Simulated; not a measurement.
# HfB: biaxial against axial strain

The task, for HfB: strain the cell in the xy plane and along z independently.

Method: DFT PBE, scalar-relativistic, plane waves, PAW.

## 1. Starting point

It takes space group Fm-3m (No. 225, cubic). Conventional cell: a = 4.620 Å, b = 4.620 Å, c = 4.620 Å, α = 90.00°, β = 90.00°, γ = 90.00°. Around Hf (site symmetry m-3m) lie 6 B at 2.31 Å. B (site symmetry m-3m) has 6 Hf at 2.31 Å in its first shell of neighbours.

As a file:

```xyz
2
Lattice="0.0000 2.3100 2.3100 2.3100 0.0000 2.3100 2.3100 2.3100 0.0000" Properties=species:S:1:pos:R:3 pbc="T T T"
Hf    2.3100    2.3100    2.3100
B     0.0000    0.0000    0.0000
```

No relaxation comes first: the listed cell is the starting point.

## 2. The reference cell

Reference values: F = -15877.8155 eV; pressure 29.80 GPa; largest force 0.000 eV/Å; gap on the mesh none (metal). It was computed beforehand with the settings of the runs below.

## 3. Setting up biaxial against axial strain

The cell is strained by p along both x and y and by q along z, with fractional coordinates fixed.

## 4. At p = -0.050, q = -0.050

input.yaml reads:

```yaml
crystal:
  lattice:
    - [0.0, 2.1945, 2.1945]
    - [2.1945, 0.0, 2.1945]
    - [2.1945, 2.1945, 0.0]
  atoms:
    - { symbol: Hf, position: [0.5, 0.5, 0.5] }
    - { symbol: B, position: [0.0, 0.0, 0.0] }
basis:
  ecutwfc: 420
kpoints:
  mp_grid: { grid: [18, 18, 18] }
hamiltonian:
  xc: pbe
scf:
  occupations: { method: gaussian, width: 0.15 }
output:
  forces: true
  stress: true
  eigenvalues: true
```

Command:

```bash
> dft run input.yaml --threads 1 --pin off --max-ram 2560MiB --backend cpu --events-out ev --progress --plain --runs-dir out
```

The log of the run, shortened:

```text
Warning: RAYON_NUM_THREADS=1 ignored (pool sized by the plan → 1); use --threads N
[...]
Pseudopotentials: kind: paw
Pseudopotential: Hf, paw, valence charge 26, recommended cutoff 420 eV (normal), Hf.paw
Pseudopotential: B, paw, valence charge 3, recommended cutoff 420 eV (normal), B.paw
Functional definition: PBE
[...]
Crystal: 2 atoms, lattice volume = 21.137 Å³
Basis set: ecut = 420 eV, 411 PW (Γ), exchange–correlation on 48×48×48 points (8 copies of the dense FFT grid, shifted against one another)
Bands: 19, of which v1, the nominal top of the filled ones, is band 15 counted from 1 (14 counted from 0)
Symmetry: 48 space group operations
Space group: Fm-3m (ITA 225), of the structure as read, at distance tolerance 2.8e-5 Å
[...]
SCF converged after 6 iterations
Free energy (F): -15876.622827 eV
[...]
E sigma→0 (E₀):  -15876.617369 eV
Entropy (-TS):   -0.010916 eV (-5.458 meV/atom)
Fermi energy:    23.109668 eV
[...]
--- Forces (eV/Å), atoms counted from 1 ---
  atom   1  Hf     0.00000000    -0.00000000     0.00000000
  atom   2  B     -0.00000000     0.00000000    -0.00000000
[...]
--- Stress (GPa, compression-positive) ---
       84.729690       0.000000       0.000000
       -0.000000      84.729690       0.000000
       -0.000000      -0.000000      84.729690
  P = ⅓ Tr σ = 84.7297 GPa (847.297 kbar)
--- Band table (eV; the first three rows and the last of 195) ---
  k-point 0: bands = ["-36.1503", "-4.5725", "-4.5725", "-4.5725", "13.1051", "13.8707", "13.8707", "13.8707", "13.8909", "14.0316", "14.0316", "14.0316", "25.3757", "25.3757", "25.3757", "27.6695", "27.6695", "27.6695", "27.8525"]
[...]
```

Wall time 4.6 s (1 thread of Arm Neoverse V1, shared host); peak memory 0.35 GiB.

## 5. p = -0.050, q = 0.000

Edit input.yaml of step 4 so:

```diff
@@ -2,4 +2,4 @@
   lattice:
-    - [0.0, 2.1945, 2.1945]
-    - [2.1945, 0.0, 2.1945]
+    - [0.0, 2.1945, 2.31]
+    - [2.1945, 0.0, 2.31]
     - [2.1945, 2.1945, 0.0]
```

Command:

```bash
> dft run input.yaml --threads 1 --pin off --max-ram 2560MiB --backend cpu --events-out ev --progress --plain --runs-dir out
```

The log of the run, shortened:

```text
[...]
SCF converged after 7 iterations
Free energy (F): -15877.052062 eV
[...]
E sigma→0 (E₀):  -15877.047169 eV
Entropy (-TS):   -0.009786 eV (-4.893 meV/atom)
Fermi energy:    21.924024 eV
[...]
--- Forces (eV/Å), atoms counted from 1 ---
  atom   1  Hf     0.00000000     0.00000000     0.00000000
  atom   2  B     -0.00000000     0.00000000     0.00000000
[...]
--- Stress (GPa, compression-positive) ---
       75.894024       0.000000       0.000000
        0.000000      75.894024       0.000000
        0.000000       0.000000      41.352749
  P = ⅓ Tr σ = 64.3803 GPa (643.803 kbar)
--- Band table (eV; the first three rows and the last of 480) ---
  k-point 0: bands = ["-37.5522", "-6.0218", "-6.0218", "-5.9938", "12.0390", "12.4622", "12.4656", "12.4656", "12.4784", "12.5938", "12.6023", "12.6023", "23.6882", "24.3961", "24.3961", "25.9741", "25.9923", "26.4544", "26.4544"]
[...]
```

It took 11 s on 1 thread of Arm Neoverse V1, shared host; peak memory 0.45 GiB.

## 6. p = -0.050, q = 0.050

Edit input.yaml of step 5 so:

```diff
@@ -2,4 +2,4 @@
   lattice:
-    - [0.0, 2.1945, 2.31]
-    - [2.1945, 0.0, 2.31]
+    - [0.0, 2.1945, 2.4255]
+    - [2.1945, 0.0, 2.4255]
     - [2.1945, 2.1945, 0.0]
```

Command:

```bash
> dft run input.yaml --threads 1 --pin off --max-ram 2560MiB --backend cpu --events-out ev --progress --plain --runs-dir out
```

The log of the run, shortened:

```text
[...]
SCF converged after 6 iterations
Free energy (F): -15877.228243 eV
[...]
E sigma→0 (E₀):  -15877.223389 eV
Entropy (-TS):   -0.009709 eV (-4.854 meV/atom)
Fermi energy:    20.843038 eV
[...]
--- Forces (eV/Å), atoms counted from 1 ---
  atom   1  Hf     0.00000000     0.00000000    -0.00000000
  atom   2  B     -0.00000000     0.00000000     0.00000000
[...]
--- Stress (GPa, compression-positive) ---
       68.794819       0.000000       0.000000
        0.000000      68.794819       0.000000
        0.000000       0.000000      11.423362
  P = ⅓ Tr σ = 49.6710 GPa (496.710 kbar)
--- Band table (eV; the first three rows and the last of 480) ---
  k-point 0: bands = ["-38.8492", "-7.3420", "-7.3402", "-7.3402", "11.0876", "11.1559", "11.1695", "11.1695", "11.1757", "11.2712", "11.2843", "11.2843", "22.1874", "23.5067", "23.5067", "24.1775", "24.5181", "25.3161", "25.3161"]
[...]
```

It took 10 s on 1 thread of Arm Neoverse V1, shared host; peak memory 0.45 GiB.

## 7. At p = 0.000, q = -0.050

Edit input.yaml of step 6 so:

```diff
@@ -2,5 +2,5 @@
   lattice:
-    - [0.0, 2.1945, 2.4255]
-    - [2.1945, 0.0, 2.4255]
-    - [2.1945, 2.1945, 0.0]
+    - [0.0, 2.31, 2.1945]
+    - [2.31, 0.0, 2.1945]
+    - [2.31, 2.31, 0.0]
   atoms:
```

Command:

```bash
> dft run input.yaml --threads 1 --pin off --max-ram 2560MiB --backend cpu --events-out ev --progress --plain --runs-dir out
```

The log of the run, shortened:

```text
Warning: RAYON_NUM_THREADS=1 ignored (pool sized by the plan → 1); use --threads N
[...]
[... 4 set-up lines as earlier in the session ...]
[...]
Crystal: 2 atoms, lattice volume = 23.420 Å³
[...]
--- Stress (GPa, compression-positive) ---
       35.657353       0.000000       0.000000
        0.000000      35.657353       0.000000
        0.000000       0.000000      66.990956
  P = ⅓ Tr σ = 46.1019 GPa (461.019 kbar)
--- Band table (eV; the first three rows and the last of 480) ---
  k-point 0: bands = ["-38.9087", "-7.4255", "-7.3800", "-7.3800", "11.0355", "11.1042", "11.1042", "11.1069", "11.1124", "11.2142", "11.2142", "11.2228", "22.7594", "22.7594", "23.4157", "24.7774", "24.8120", "24.8120", "25.2850"]
[...]
```

Wall time 11 s (1 thread of Arm Neoverse V1, shared host); peak memory 0.45 GiB.

## 8. p = 0.000, q = 0.050

Edit input.yaml of step 7 so:

```diff
@@ -2,4 +2,4 @@
   lattice:
-    - [0.0, 2.31, 2.1945]
-    - [2.31, 0.0, 2.1945]
+    - [0.0, 2.31, 2.4255]
+    - [2.31, 0.0, 2.4255]
     - [2.31, 2.31, 0.0]
```

Command:

```bash
> dft run input.yaml --threads 1 --pin off --max-ram 2560MiB --backend cpu --events-out ev --progress --plain --runs-dir out
```

The log of the run, shortened:

```text
[...]
SCF converged after 6 iterations
Free energy (F): -15877.939668 eV
[...]
E sigma→0 (E₀):  -15877.933957 eV
Entropy (-TS):   -0.011422 eV (-5.711 meV/atom)
Fermi energy:    18.678837 eV
[...]
--- Forces (eV/Å), atoms counted from 1 ---
  atom   1  Hf     0.00000000     0.00000000     0.00000000
  atom   2  B     -0.00000000    -0.00000000     0.00000000
[...]
--- Stress (GPa, compression-positive) ---
       25.198324       0.000000       0.000000
        0.000000      25.198324       0.000000
        0.000000       0.000000       4.201462
  P = ⅓ Tr σ = 18.1994 GPa (181.994 kbar)
--- Band table (eV; the first three rows and the last of 480) ---
  k-point 0: bands = ["-41.4382", "-9.9611", "-9.9490", "-9.9490", "8.5675", "8.5700", "8.5772", "8.5772", "8.6462", "8.6516", "8.6516", "9.2486", "20.4154", "20.9858", "20.9858", "22.2908", "22.3455", "22.6451", "22.6451"]
[...]
```

It took 12 s on 1 thread of Arm Neoverse V1, shared host; peak memory 0.47 GiB.

## 9. At p = 0.050, q = -0.050

Edit input.yaml of step 8 so:

```diff
@@ -2,5 +2,5 @@
   lattice:
-    - [0.0, 2.31, 2.4255]
-    - [2.31, 0.0, 2.4255]
-    - [2.31, 2.31, 0.0]
+    - [0.0, 2.4255, 2.1945]
+    - [2.4255, 0.0, 2.1945]
+    - [2.4255, 2.4255, 0.0]
   atoms:
@@ -20 +20,5 @@
   eigenvalues: true
+  write_density: true
+  write_potential: true
+  elf: true
+  volumetric_format: npy
```

Command:

```bash
> dft run input.yaml --threads 1 --pin off --max-ram 2560MiB --backend cpu --events-out ev --progress --plain --runs-dir out
```

The log of the run, shortened:

```text
[...]
SCF converged after 7 iterations
Free energy (F): -15877.738065 eV
[...]
E sigma→0 (E₀):  -15877.731845 eV
Entropy (-TS):   -0.012440 eV (-6.220 meV/atom)
Fermi energy:    18.746494 eV
[...]
--- Forces (eV/Å), atoms counted from 1 ---
  atom   1  Hf     0.00000000     0.00000000     0.00000000
  atom   2  B     -0.00000000     0.00000000     0.00000000
[...]
--- Stress (GPa, compression-positive) ---
        5.432528       0.000000      -0.000000
        0.000000       5.432528      -0.000000
       -0.000000      -0.000000      52.305888
  P = ⅓ Tr σ = 21.0570 GPa (210.570 kbar)
--- Band table (eV; the first three rows and the last of 480) ---
  k-point 0: bands = ["-41.3851", "-9.9436", "-9.8913", "-9.8913", "8.6222", "8.6222", "8.6252", "8.6326", "8.6987", "8.6987", "8.7129", "9.2951", "20.5024", "20.5024", "21.6348", "22.1107", "22.3809", "22.3809", "22.8746"]
[...]
```

Run time: 19 s. Hardware: 1 thread of Arm Neoverse V1, shared host; peak memory 0.46 GiB.

Axes a, b and c in the maps are those of this run's conventional cell (a, b, c = 3.430, 3.430, 4.389 Å).

Density in a lattice plane of the grid's cell (edges 3.43 and 4.39 Å, at 0.000 of the third edge), which holds Hf and B.

Values in e/Å³, 12 rows by 10 columns:
```
 0.68  0.72  0.53  0.31  0.19  0.16  0.19  0.31  0.53  0.72
 0.66  0.57  0.39  0.25  0.17  0.15  0.17  0.25  0.39  0.57
 0.74  0.57  0.33  0.20  0.15  0.14  0.15  0.20  0.33  0.57
 4.27  2.62  0.79  0.23  0.16  0.15  0.16  0.23  0.79  2.62
19.85 11.87  3.00  0.44  0.17  0.16  0.17  0.44  3.00 11.87
33.97 21.24  5.28  0.65  0.19  0.17  0.19  0.65  5.28 21.24
19.85 11.87  3.00  0.44  0.17  0.16  0.17  0.44  3.00 11.87
 4.27  2.62  0.79  0.23  0.16  0.15  0.16  0.23  0.79  2.62
 0.74  0.57  0.33  0.20  0.15  0.14  0.15  0.20  0.33  0.57
 0.66  0.57  0.39  0.25  0.17  0.15  0.17  0.25  0.39  0.57
 0.68  0.72  0.53  0.31  0.19  0.16  0.19  0.31  0.53  0.72
 0.26  0.62  0.59  0.34  0.21  0.17  0.21  0.34  0.59  0.62
```
Columns run along the first of these edges and rows up along the second, over one cell in 10 and 12 even steps from the bottom left corner. Atoms in the plane (fractional): Hf at (0.00, 0.50), B at (0.00, 0.00).

ELF in the same plane.

Values, 12 rows by 10 columns:
```
0.25 0.49 0.74 0.68 0.41 0.26 0.41 0.68 0.74 0.49
0.65 0.68 0.67 0.57 0.40 0.31 0.40 0.57 0.67 0.68
0.35 0.31 0.27 0.29 0.33 0.35 0.33 0.29 0.27 0.31
0.64 0.52 0.23 0.11 0.21 0.31 0.21 0.11 0.23 0.52
0.83 0.82 0.56 0.14 0.14 0.26 0.14 0.14 0.56 0.82
0.76 0.84 0.71 0.21 0.12 0.24 0.12 0.21 0.71 0.84
0.83 0.82 0.56 0.14 0.14 0.26 0.14 0.14 0.56 0.82
0.64 0.52 0.23 0.11 0.21 0.31 0.21 0.11 0.23 0.52
0.35 0.31 0.27 0.29 0.33 0.35 0.33 0.29 0.27 0.31
0.65 0.68 0.67 0.57 0.40 0.31 0.40 0.57 0.67 0.68
0.25 0.49 0.74 0.68 0.41 0.26 0.41 0.68 0.74 0.49
0.02 0.16 0.67 0.69 0.41 0.24 0.41 0.69 0.67 0.16
```
Columns run along the first of these edges and rows up along the second, over one cell in 10 and 12 even steps from the bottom left corner. Atoms in the plane (fractional): Hf at (0.00, 0.50), B at (0.00, 0.00).

Both are smooth fields of the valence electrons: close to the nuclei they are not physical.

Maxima of ELF outside the ion cores: 0.76 beside B, off the lines to its neighbours, 0.9 Å from B.

## 10. At p = 0.050, q = 0.000

Edit input.yaml of step 9 so:

```diff
@@ -2,4 +2,4 @@
   lattice:
-    - [0.0, 2.4255, 2.1945]
-    - [2.4255, 0.0, 2.1945]
+    - [0.0, 2.4255, 2.31]
+    - [2.4255, 0.0, 2.31]
     - [2.4255, 2.4255, 0.0]
@@ -20,5 +20 @@
   eigenvalues: true
-  write_density: true
-  write_potential: true
-  elf: true
-  volumetric_format: npy
```

Command:

```bash
> dft run input.yaml --threads 1 --pin off --max-ram 2560MiB --backend cpu --events-out ev --progress --plain --runs-dir out
```

The log of the run, shortened:

```text
[...]
SCF converged after 7 iterations
Free energy (F): -15878.040037 eV
[...]
E sigma→0 (E₀):  -15878.033586 eV
Entropy (-TS):   -0.012900 eV (-6.450 meV/atom)
Fermi energy:    17.723594 eV
[...]
--- Forces (eV/Å), atoms counted from 1 ---
  atom   1  Hf     0.00000000    -0.00000000    -0.00000000
  atom   2  B      0.00000000     0.00000000    -0.00000000
[...]
--- Stress (GPa, compression-positive) ---
        1.307916       0.000000      -0.000000
        0.000000       1.307916      -0.000000
       -0.000000      -0.000000      20.539521
  P = ⅓ Tr σ = 7.7185 GPa (77.185 kbar)
--- Band table (eV; the first three rows and the last of 480) ---
  k-point 0: bands = ["-42.6188", "-11.1415", "-11.1415", "-11.1381", "7.3844", "7.3892", "7.3892", "7.3992", "7.4528", "7.4528", "7.4579", "8.4533", "19.6137", "19.6137", "20.1410", "21.2578", "21.3461", "21.3461", "21.6307"]
[...]
```

Run time: 13 s. Hardware: 1 thread of Arm Neoverse V1, shared host; peak memory 0.48 GiB.

## 11. p = 0.050, q = 0.050

Edit input.yaml of step 10 so:

```diff
@@ -2,4 +2,4 @@
   lattice:
-    - [0.0, 2.4255, 2.31]
-    - [2.4255, 0.0, 2.31]
+    - [0.0, 2.4255, 2.4255]
+    - [2.4255, 0.0, 2.4255]
     - [2.4255, 2.4255, 0.0]
@@ -20 +20,5 @@
   eigenvalues: true
+  write_density: true
+  write_potential: true
+  elf: true
+  volumetric_format: npy
```

Command:

```bash
> dft run input.yaml --threads 1 --pin off --max-ram 2560MiB --backend cpu --events-out ev --progress --plain --runs-dir out
```

The log of the run, shortened:

```text
Warning: RAYON_NUM_THREADS=1 ignored (pool sized by the plan → 1); use --threads N
[...]
[... 4 set-up lines as earlier in the session ...]
[...]
Crystal: 2 atoms, lattice volume = 28.539 Å³
[...]
  atom   2  B     -0.00000000     0.00000000     0.00000000
[...]
--- Stress (GPa, compression-positive) ---
       -1.722008      -0.000000      -0.000000
        0.000000      -1.722008      -0.000000
        0.000000      -0.000000      -1.722008
  P = ⅓ Tr σ = -1.7220 GPa (-17.220 kbar)
--- Band table (eV; the first three rows and the last of 195) ---
  k-point 0: bands = ["-43.7642", "-12.2861", "-12.2861", "-12.2861", "6.2344", "6.2473", "6.2473", "6.2473", "6.2965", "6.2965", "6.2965", "7.7027", "18.8095", "18.8095", "18.8095", "20.3767", "20.3767", "20.3767", "20.4465"]
[...]
```

Run time: 7.3 s. Hardware: 1 thread of Arm Neoverse V1, shared host; peak memory 0.37 GiB.

Axes a, b and c in the maps are those of this run's conventional cell (a, b, c = 4.851, 4.851, 4.851 Å).

Density in a lattice plane of the grid's cell (edges 4.85 and 4.85 Å, at 0.000 of the third edge), which holds Hf and B.

Ten even steps from ' ' (0.17 e/Å³) to '@' (35.47 e/Å³):
```
                  ..--**##**--..                
                    ..------..                  
                        ..                      
                                                
                                                
                                                
..                                              
----..                                      ..--
##**--..                                  ..--**
@@%%==::                                  ::==%%
##**--..                                  ..--**
----..                                      ..--
..                                              
                                                
                                                
                                                
                        ..                      
                    ..------..                  
                  ..--**##**--..                
                  ::==%%@@%%==::                
```
Columns run along the first of these edges and rows up along the second, over one cell in 24 and 20 even steps from the bottom left corner. Atoms in the plane (fractional): Hf at (0.00, 0.50), Hf at (0.50, 0.00), B at (0.00, 0.00), B at (0.50, 0.50).

ELF in the same plane.

Ten even steps from ' ' (0.02) to '@' (0.84):
```
  ..==##%%**----**%%@@@@@@@@@@%%**----**%%##==..
==++##%%%%**--::--**%%@@@@@@%%**--::--**%%%%##++
%%%%%%%%##++--....--**##%%##**--....--++##%%%%%%
####******==--......::--==--::......--==******##
------------------------------------------------
==--::......--==******######******==--......::--
%%##**--....--++##%%%%%%%%%%%%%%##++--....--**##
@@@@%%**--::--**%%%%##++==++##%%%%**--::--**%%@@
@@@@@@%%**----**%%##==..  ..==##%%**----**%%@@@@
%%@@@@@@**----**%%##--      --##%%**----**@@@@@@
@@@@@@%%**----**%%##==..  ..==##%%**----**%%@@@@
@@@@%%**--::--**%%%%##++==++##%%%%**--::--**%%@@
%%##**--....--++##%%%%%%%%%%%%%%##++--....--**##
==--::......--==******######******==--......::--
------------------------------------------------
####******==--......::--==--::......--==******##
%%%%%%%%##++--....--**##%%##**--....--++##%%%%%%
==++##%%%%**--::--**%%@@@@@@%%**--::--**%%%%##++
  ..==##%%**----**%%@@@@@@@@@@%%**----**%%##==..
    --##%%**----**@@@@@@%%@@@@@@**----**%%##--  
```
Columns run along the first of these edges and rows up along the second, over one cell in 24 and 20 even steps from the bottom left corner. Atoms in the plane (fractional): Hf at (0.00, 0.50), Hf at (0.50, 0.00), B at (0.00, 0.00), B at (0.50, 0.50).

Both are smooth fields of the valence electrons: close to the nuclei they are not physical.

Maxima of ELF outside the ion cores: 0.76 in the shell around B, 0.9 Å from B.

## 12. At p = -0.050, q = -0.025

input.yaml reads:

```yaml
crystal:
  lattice:
    - [0.0, 2.1945, 2.25225]
    - [2.1945, 0.0, 2.25225]
    - [2.1945, 2.1945, 0.0]
  atoms:
    - { symbol: Hf, position: [0.5, 0.5, 0.5] }
    - { symbol: B, position: [0.0, 0.0, 0.0] }
basis:
  ecutwfc: 420
kpoints:
  mp_grid: { grid: [18, 18, 18] }
hamiltonian:
  xc: pbe
scf:
  occupations: { method: gaussian, width: 0.15 }
output:
  forces: true
  stress: true
  eigenvalues: true
```

Command:

```bash
> dft run input.yaml --threads 1 --pin off --max-ram 2560MiB --backend cpu --events-out ev --progress --plain --runs-dir out
```

The log of the run, shortened:

```text
[...]
SCF converged after 6 iterations
Free energy (F): -15876.875044 eV
[...]
E sigma→0 (E₀):  -15876.869768 eV
Entropy (-TS):   -0.010551 eV (-5.276 meV/atom)
Fermi energy:    22.500006 eV
[...]
--- Forces (eV/Å), atoms counted from 1 ---
  atom   1  Hf     0.00000000    -0.00000000     0.00000000
  atom   2  B     -0.00000000     0.00000000    -0.00000000
[...]
--- Stress (GPa, compression-positive) ---
       80.039241       0.000000       0.000000
        0.000000      80.039241       0.000000
        0.000000       0.000000      61.210681
  P = ⅓ Tr σ = 73.7631 GPa (737.631 kbar)
--- Band table (eV; the first three rows and the last of 480) ---
  k-point 0: bands = ["-36.8643", "-5.3142", "-5.3142", "-5.2910", "12.5561", "13.1538", "13.1545", "13.1545", "13.1709", "13.2982", "13.3030", "13.3030", "24.5068", "24.8736", "24.8736", "26.7858", "26.9223", "27.0530", "27.0530"]
[...]
```

It took 9.8 s on 1 thread of Arm Neoverse V1, shared host; peak memory 0.45 GiB.

[end of part 1 of 3]
